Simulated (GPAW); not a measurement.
The system is InSb3.

```
Sb In
1.0
     0.00000    3.79455    3.79455
     3.79455    0.00000    3.79455
     3.79455    3.79455    0.00000
Sb In
3 1
Direct
  0.50000 0.50000 0.50000
  0.75000 0.75000 0.75000
  0.25000 0.25000 0.25000
  0.00000 0.00000 0.00000
```

The cell comes from a database or a generator and needn't be the stable form of this composition.

| Property | Result |
| --- | --- |
| Program | GPAW 26.7.0 |
| Task | relaxation of cell and atoms |
| Functional | PBEsol |
| Dispersion | D3 |
| Potentials or basis | PAW data sets generated in the run's folder for this functional |
| Cutoff | 600 eV |
| Basis | pw |
| k mesh | 5 × 5 × 5 |
| Occupations | fermi-dirac, width 0.05 eV |
| Spin | no spin polarisation |

At the start: pressure -4.4 GPa; volume 27.32 Å³/atom.

Where does the relaxation end?

Over 5 steps the energy falls by 34.4 meV/atom and the volume is 25.12 Å³/atom (-8.0 %); space group Fm-3m (No. 225, to 0.05 Å).

The path:
```csv
step,energy change (eV),largest force (eV/Å),pressure (GPa),volume (Å³)
1,0.0000,0.0000,-4.37,109.27
2,-0.0234,0.0000,-4.06,108.40
3,-0.1288,0.0000,1.41,98.49
4,-0.1372,0.0000,-0.20,100.78
5,-0.1374,0.0000,-0.01,100.48
```

Final structure:
```cif
data_structure
_symmetry_space_group_name_H-M 'P 1'
_symmetry_Int_Tables_number 1
_cell_length_a 5.2184
_cell_length_b 5.2184
_cell_length_c 5.2184
_cell_angle_alpha 60.000
_cell_angle_beta 60.000
_cell_angle_gamma 60.000
_cell_volume 100.48
loop_
_atom_site_label
_atom_site_type_symbol
_atom_site_fract_x
_atom_site_fract_y
_atom_site_fract_z
_atom_site_occupancy
Sb1 Sb 0.50000 0.50000 0.50000 1
Sb2 Sb 0.75000 0.75000 0.75000 1
Sb3 Sb 0.25000 0.25000 0.25000 1
In1 In 0.00000 0.00000 0.00000 1
```

Caveat: the real-space grid changes only in steps as the cell moves; pairwise dispersion overbinds metals, which lowers pressure and volume.

The PBEsol+D3 cell relaxation behind this (4 atoms in its input) needed 2.1 min of wall time on one thread of Arm Neoverse V2. The host was shared, so the time is rough.
